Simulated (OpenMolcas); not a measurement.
# Pt⁶⁺ among point charges: CASSCF and CASPT2 levels and susceptibility

Aim: the splitting of the states of Pt⁶⁺ in the field of 5 point charges, its lowest levels with spin-orbit coupling and its magnetic susceptibility.

The numbers are computed with OpenMolcas 26.06 (state-averaged CASSCF and CASPT2, spin-orbit coupling by RASSI with atomic mean-field integrals), except any that are marked as measured or tabulated.

## (1) What is computed

| Item | Value |
| --- | --- |
| Species | Pt⁶⁺ (platinum, Z = 78, 72 electrons) |
| Basis | ANO-RCC-VDZP [7s6p4d2f], 59 functions |
| Scalar Hamiltonian | DKH2, point nucleus |
| Inactive shells | 1s 2s 2p 3s 3p 3d 4s 4p 4d 4f 5s 5p |
| Active space | 4 electrons in 5 orbitals (5d) |
| Some configurations of this space | 5d4 |
| Orbitals | optimised for each spin and parity, averaged over all roots |

Outer shells as boxes (Hund's rule):

5d4
```
5d [↑ ][↑ ][↑ ][↑ ][  ]
```

The ion sits among 5 point charges of -1 e arranged as a trigonal bipyramid (D3h), 2.26 Å from the ion, with the axial distance 2.124 Å.

The work runs as a chain of OpenMolcas steps in one folder; each step below is one input file. Labels, J, g values, rates, χT and fits are worked out afterwards by a script from the matrices that RASSI stores.

## (2) One- and two-electron integrals

Contents of a.inp:

```
&GATEWAY
Coord
1

Pt 0.0 0.0 0.0
Basis=ANO-RCC-VDZP
Group=NoSym
NoMove
AngMom=0.0 0.0 0.0
AMFI
XField
5 Angstrom 0
2.260000 0.000000 0.000000 -1.000000
-1.130000 1.957217 0.000000 -1.000000
-1.130000 -1.957217 0.000000 -1.000000
0.000000 0.000000 2.124400 -1.000000
0.000000 0.000000 -2.124400 -1.000000
&SEWARD
```

Started as:

```console
$ OMP_NUM_THREADS=1 MOLCAS_MEM=1689 MOLCAS_PROJECT=a pymolcas a.inp > a.log
```

Standard output:

```text
Basis set label: PT.ANO-RCC...7S6P4D2F.

      Electronic valence basis set:
      ------------------
      Associated Effective Charge  78.000000 au
      Associated Actual Charge     78.000000 au
      Nuclear Model: Point charge

      Shell  nPrim  nBasis  Cartesian Spherical Contaminant
         s      24       7        X
         p      21       6        X
         d      15       4                 X
         f      11       2                 X
                  Relativistic Douglas-Kroll-Hess integrals:
                    - DKH order of Hamiltonian: 2
                    - DKH order of Properties : 0
                  Atomic mean-field integrals
```

## (3) Reference wave functions, quintets, 5 roots

Contents of a.inp:

```
&RASSCF
FileOrb=start.orb
Symmetry=1
Spin=5
nActEl=4 0 0
Inactive=34
Ras2=5
CIRoot=5 5 1
SDav=5
CIMx=300
Iter=120 100
PrWF=0.3
OrbListing=Nothing
MaxOrb=0
>>> COPY $Project.JobIph JOB001
```

Started as:

```console
$ OMP_NUM_THREADS=1 MOLCAS_MEM=1689 MOLCAS_PROJECT=a pymolcas a.inp > a.log
```

start.orb holds the contracted functions of the basis, ordered by shell, or the orbitals of the step before.

Standard output (excerpt; [...] marks lines left out):

```text
[...]
      Number of active orbitals                  5
[...]
      Spin quantum number                      2.0
[...]
      Active orbitals                            5
[...]
      Number of CSFs                             5
      Number of root(s) required                 5
[...]
      Convergence after  7 iterations
[...]
      Natural orbitals and occupation numbers for root  1
      sym 1:   1.000000   1.000000   0.000000   1.000000   1.000000
      Natural orbitals and occupation numbers for root  2
      sym 1:   1.000000  -0.000000   1.000000   1.000000   1.000000
      Natural orbitals and occupation numbers for root  3
      sym 1:   0.000000   1.000000   1.000000   1.000000   1.000000
::    RASSCF root number  1 Total energy: -18394.72052468
::    RASSCF root number  2 Total energy: -18394.70906846
::    RASSCF root number  3 Total energy: -18394.70906846
::    RASSCF root number  4 Total energy: -18394.70353329
::    RASSCF root number  5 Total energy: -18394.70353328
```

## (4) CASSCF: triplets, 45 roots

Contents of a.inp:

```
&RASSCF
FileOrb=start.orb
Symmetry=1
Spin=3
nActEl=4 0 0
Inactive=34
Ras2=5
CIRoot=45 45 1
SDav=45
CIMx=300
Iter=120 100
PrWF=0.3
OrbListing=Nothing
MaxOrb=0
>>> COPY $Project.JobIph JOB002
```

Standard output (excerpt; [...] marks lines left out):

```text
[...]
      Number of active orbitals                  5
[...]
      Spin quantum number                      1.0
[...]
      Active orbitals                            5
[...]
      Number of CSFs                            45
      Number of root(s) required                45
[...]
      Convergence after  7 iterations
[...]
      Natural orbitals and occupation numbers for root  1
      sym 1:   0.924390   1.000058   0.151221   0.999942   0.924389
      Natural orbitals and occupation numbers for root  2
      sym 1:   0.924389   0.999942   0.151221   1.000058   0.924390
      Natural orbitals and occupation numbers for root  3
      sym 1:   1.134754   1.134754   0.124414   0.803039   0.803039
::    RASSCF root number  1 Total energy: -18394.62109540
::    RASSCF root number  2 Total energy: -18394.62109540
::    RASSCF root number  3 Total energy: -18394.62031841
[...]
::    RASSCF root number 27 Total energy: -18394.58923254
::    RASSCF root number 28 Total energy: -18394.58923254
::    RASSCF root number 29 Total energy: -18394.58484580
::    RASSCF root number 30 Total energy: -18394.58484121
```

## (5) Reference wave functions, singlets, 50 roots

Contents of a.inp:

```
&RASSCF
FileOrb=start.orb
Symmetry=1
Spin=1
nActEl=4 0 0
Inactive=34
Ras2=5
CIRoot=50 50 1
SDav=50
CIMx=300
Iter=120 100
PrWF=0.3
OrbListing=Nothing
MaxOrb=0
>>> COPY $Project.JobIph JOB003
```

Standard output (excerpt; [...] marks lines left out):

```text
[...]
      Number of active orbitals                  5
[...]
      Spin quantum number                      0.0
[...]
      Active orbitals                            5
[...]
      Number of CSFs                            50
      Number of root(s) required                50
[...]
      Convergence after  6 iterations
[...]
      Natural orbitals and occupation numbers for root  1
      sym 1:   1.000000   1.000000   0.000000   1.000000   1.000000
      Natural orbitals and occupation numbers for root  2
      sym 1:   1.000000   1.000000   0.000000   1.000000   1.000000
      Natural orbitals and occupation numbers for root  3
      sym 1:   1.235118   0.699907   0.129950   1.235118   0.699907
::    RASSCF root number  1 Total energy: -18394.57819590
::    RASSCF root number  2 Total energy: -18394.57819590
::    RASSCF root number  3 Total energy: -18394.57102890
[...]
::    RASSCF root number 27 Total energy: -18394.51922590
::    RASSCF root number 28 Total energy: -18394.51922590
::    RASSCF root number 29 Total energy: -18394.50899214
::    RASSCF root number 30 Total energy: -18394.50898628
```

## (6) State interaction with spin-orbit coupling

Contents of a.inp:

```
&RASSI
NrOfJobIphs=3 5 45 50
1 2 3 4 5
1 2 3 4 5 6 7 8 9 10 11 12 13 14 15 16 17 18 19 20 21 22 23 24 25 26 27
28 29 30 31 32 33 34 35 36 37 38 39 40 41 42 43 44 45
1 2 3 4 5 6 7 8 9 10 11 12 13 14 15 16 17 18 19 20 21 22 23 24 25 26 27
28 29 30 31 32 33 34 35 36 37 38 39 40 41 42 43 44 45 46 47 48 49 50
IphNames
JOB001
JOB002
JOB003
EJob
SpinOrbit
DIPRint=1.0
SOCoupling=1000.0
Subsets=2
Property=9
'ANGMOM' 1 'ANGMOM' 2 'ANGMOM' 3 'MLTPL  1' 1 'MLTPL  1' 2 'MLTPL  1' 3
'AMFI' 1 'AMFI' 2 'AMFI' 3
SOProperty=3
'ANGMOM' 1 'ANGMOM' 2 'ANGMOM' 3
```

Standard output:

```text
SPIN-FREE ENERGIES:
  (Shifted by EMIN (a.u.) =     -18394.7205246762)

 SF State       Relative EMIN(au)   Rel lowest level(eV)    D:o, cm**(-1)      L_eff

     1             0.0000000000        0.0000000000              0.0000         2.0
     2             0.0114562148        0.3117394854           2514.3485         2.0
     3             0.0114562159        0.3117395146           2514.3488         2.0
     4             0.0169913910        0.4623593042           3729.1793         2.0
     5             0.0169913935        0.4623593708           3729.1798         2.0
     6             0.0994292730        2.7056083522          21822.2030         4.9
     7             0.0994292730        2.7056083522          21822.2030         4.9
     8             0.1002062705        2.7267515303          21992.7343         4.8
     9             0.1002124473        2.7269196109          21994.0899         4.8
    10             0.1050958239        2.8598030578          23065.8672         4.8
    11             0.1050958246        2.8598030770          23065.8674         4.8
    12             0.1067745875        2.9054845424          23434.3132         5.0
    13             0.1067745875        2.9054845424          23434.3132         5.0
    14             0.1090785072        2.9681773908          23939.9652         4.7
    15             0.1090785072        2.9681773908          23939.9652         4.7
    16             0.1095867296        2.9820068269          24051.5071         4.4
    17             0.1125855766        3.0636096099          24709.6779         2.9
    18             0.1169926801        3.1835330065          25676.9253         2.4
    19             0.1169926808        3.1835330264          25676.9255         2.4
    20             0.1186805224        3.2294615337          26047.3639         3.2
    21             0.1186805241        3.2294615801          26047.3643         3.2
    22             0.1200022483        3.2654275301          26337.4492         3.0
    23             0.1200022483        3.2654275301          26337.4492         3.0
    24             0.1218899937        3.3167956974          26751.7614         3.3
    25             0.1218953709        3.3169420180          26752.9416         3.3
    26             0.1232577566        3.3540144235          27051.9507         3.9
    27             0.1280929732        3.4855873686          28113.1581         3.6
    28             0.1280929740        3.4855873917          28113.1583         3.6
    29             0.1294058225        3.5213118175          28401.2952         2.5
    30             0.1302151416        3.5433345130          28578.9202         4.1
    31             0.1302151416        3.5433345130          28578.9202         4.1
    32             0.1312921312        3.5726408934          28815.2921         4.0
    33             0.1312921329        3.5726409405          28815.2925         4.0
    34             0.1356788729        3.6920102155          29778.0706         3.9
    35             0.1356834702        3.6921353143          29779.0796         3.9
    51             0.1423287745        3.8729632571          31237.5553         6.0
    52             0.1423287782        3.8729633565          31237.5561         6.0
    53             0.1494957788        4.0679873782          32810.5309         5.6
    54             0.1507848601        4.1030650681          33093.4516         5.6
    55             0.1507848613        4.1030651019          33093.4519         5.6
Eigenvalues of complex Hamiltonian:
   -----------------------------------
  (Shifted by EMIN (a.u.) =     -18394.7205246762)

 SO State       Relative EMIN(au)   Rel lowest level(eV)    D:o, cm**(-1)     J-value

     1            -0.0917029264        0.0000000000              0.0000         0.1
     2            -0.0598492274        0.8667833052           6991.0788         0.7
     3            -0.0598492266        0.8667833283           6991.0790         0.7
     4            -0.0530067599        1.0529763327           8492.8269         1.0
     5            -0.0328548262        1.6013383845          12915.6651         1.2
     6            -0.0328548258        1.6013383942          12915.6652         1.2
     7            -0.0294811722        1.6931401856          13656.0966         2.0
     8            -0.0272739273        1.7532023780          14140.5308         1.8
     9            -0.0272739270        1.7532023881          14140.5309         1.8
    10            -0.0112778287        2.1884783976          17651.2687         2.5
    11            -0.0112778279        2.1884784176          17651.2688         2.5
    12            -0.0100495026        2.2219028538          17920.8551         3.0
    13            -0.0100495019        2.2219028724          17920.8552         3.0
    14            -0.0080829146        2.2754164380          18352.4713         1.5
    15            -0.0080825321        2.2754268477          18352.5552         1.5
    16            -0.0075922876        2.2887670795          18460.1514         3.0
    17            -0.0003574006        2.4856383835          20048.0256         4.0
    18             0.0013318946        2.5316064473          20418.7830         3.8
    19             0.0013318955        2.5316064717          20418.7832         3.8
    20             0.0030003055        2.5770062198          20784.9569         3.4
    21             0.0030003062        2.5770062406          20784.9571         3.4
    22             0.0036531434        2.5947708463          20928.2383         2.8
    23             0.0036548625        2.5948176246          20928.6156         2.8
    24             0.0048037270        2.6260798192          21180.7622         1.6
    25             0.0048037270        2.6260798192          21180.7622         1.6
    26             0.0395176644        3.5706941798          28799.5908         1.2
    27             0.0461594165        3.7514254610          30257.2869         2.8
    28             0.0461597284        3.7514339475          30257.3553         2.8
    29             0.0468683346        3.7707161052          30412.8764         3.5
    30             0.0468683353        3.7707161239          30412.8766         3.5
    31             0.0480508666        3.8028944397          30672.4122         1.6
    32             0.0480508666        3.8028944397          30672.4122         1.6
    33             0.0495577521        3.8438988820          31003.1353         3.9
    34             0.0495577525        3.8438988939          31003.1354         3.9
    35             0.0526552120        3.9281850607          31682.9492         3.7
    36             0.0710016849        4.4274180201          35709.5346         1.8
    37             0.0710037149        4.4274732595          35709.9801         1.8
    38             0.0715179778        4.4414670674          35822.8478         3.0
    39             0.0717756465        4.4484785879          35879.3995         1.8
    40             0.0717756473        4.4484786107          35879.3997         1.8
    41             0.0724112260        4.4657735893          36018.8931         2.7
Weights of the five most important spin-orbit-free states for each spin-orbit state.

 SO State  Total energy (au)           Spin-free states, spin, and weights
 -------------------------------------------------------------------------------------------------------
    1        -0.091703       1 2.0  0.1673    2 2.0  0.1217    3 2.0  0.1217    4 2.0  0.0959    5 2.0  0.0959
    2        -0.059849       1 2.0  0.3479    2 2.0  0.3005    3 2.0  0.0824   19 1.0  0.0520    4 2.0  0.0494
    3        -0.059849       1 2.0  0.3479    3 2.0  0.3005    2 2.0  0.0824   18 1.0  0.0520    5 2.0  0.0494
    4        -0.053007       4 2.0  0.3127    5 2.0  0.3127    2 2.0  0.0962    3 2.0  0.0962   18 1.0  0.0606
    5        -0.032855       1 2.0  0.4891    3 2.0  0.1501    2 2.0  0.1501    4 2.0  0.1025   21 1.0  0.0123
    6        -0.032855       1 2.0  0.4891    3 2.0  0.1501    2 2.0  0.1501    5 2.0  0.1025   20 1.0  0.0123
    7        -0.029481       1 2.0  0.3203    4 2.0  0.2560    5 2.0  0.2560    2 2.0  0.0293    3 2.0  0.0293
    8        -0.027274       3 2.0  0.2994    4 2.0  0.1873    5 2.0  0.1873    2 2.0  0.1691    1 2.0  0.0531
    9        -0.027274       2 2.0  0.2994    4 2.0  0.1873    5 2.0  0.1873    3 2.0  0.1691    1 2.0  0.0531
   10        -0.011278       4 2.0  0.3376    1 2.0  0.3103    2 2.0  0.0784    3 2.0  0.0784   22 1.0  0.0441
   11        -0.011278       5 2.0  0.3376    1 2.0  0.3103    3 2.0  0.0784    2 2.0  0.0784   23 1.0  0.0441
   12        -0.010050       1 2.0  0.2620    3 2.0  0.1869    2 2.0  0.1656    4 2.0  0.0967    5 2.0  0.0967
```

Time for these steps: 37 s (1 thread, shared host).

States without spin-orbit coupling:

```csv
state,degeneracy,E (cm-1),free-ion L (%)
5A1,1,0,D (100)
5E,2,2514,D (100)
5E,2,3729,D (100)
3E,2,21822,H (92)
3A2,1,21993,H (90)
3A1,1,21994,H (90)
3E,2,23066,H (88)
3E,2,23434,H (100)
3E,2,23940,H (90)
3A2,1,24052,H (78)
3A2,1,24710,F (47)
3E,2,25677,P (71)
3E,2,26047,F (88)
3E,2,26337,F (97)
3A2,1,26752,F (77)
3A1,1,26753,F (77)
3A1,1,27052,G (95)
3E,2,28113,G (76)
3A2,1,28401,F (52)
3E,2,28579,G (92)
3E,2,28815,G (97)
3A1,1,29778,G (78)
3A2,1,29779,G (78)
singlet,2,31238,I (100)
```

With spin-orbit coupling:

```
E (cm-1)  Degeneracy  Label  2S+1                g
     0.0           1     A1     5                 
    6991           2      E     5   0.00 0.00 3.34
    8493           1     A2     5                 
   12916           2      E     5   0.00 0.00 6.69
   13656           1     A1     5                 
   14141           2      E     5   0.00 0.00 2.74
   17651           2      E     5   0.00 0.00 5.74
   17921           2      E     5   0.00 0.00 3.67
   18352           1     A1     5                 
   18353           1     A2     5                 
   18460           1     A2     5                 
   20048           1     A1     5                 
   20419           2      E     5   0.00 0.00 1.81
   20785           2      E     5   0.00 0.00 4.61
   20928           1     A1     5                 
   20929           1     A2     5                 
   21181           2      E     5  0.00 0.00 10.53
   28800           1     A1     3                 
   30257           1     A2     3                 
   30257           1     A1     3                 
   30413           2      E     3   0.00 0.00 4.15
   30672           2      E     3   0.00 0.00 8.40
   31003           2      E     3   0.00 0.00 2.22
   31683           1     A1     3
```

The table of states holds 24 of 65 computed; the rest, higher up, is left out. Labels of spin-orbit levels are those of the rotation subgroup (D3 for D3h). Principal g values are given for doublets only; a zero marks a field direction without first-order Zeeman splitting.

Powder χT (cm³ K/mol): 0.00 at 2 K, 0.00 at 5 K, 0.00 at 10 K, 0.00 at 20 K, 0.01 at 50 K, 0.01 at 100 K, 0.02 at 150 K, 0.02 at 200 K, 0.03 at 250 K, 0.03 at 300 K.

[end of part 1 of 2]

Cost: of two timed runs behind this, the shorter needed 26 s of wall time and the longer 37 s, on one thread (processor not recorded).
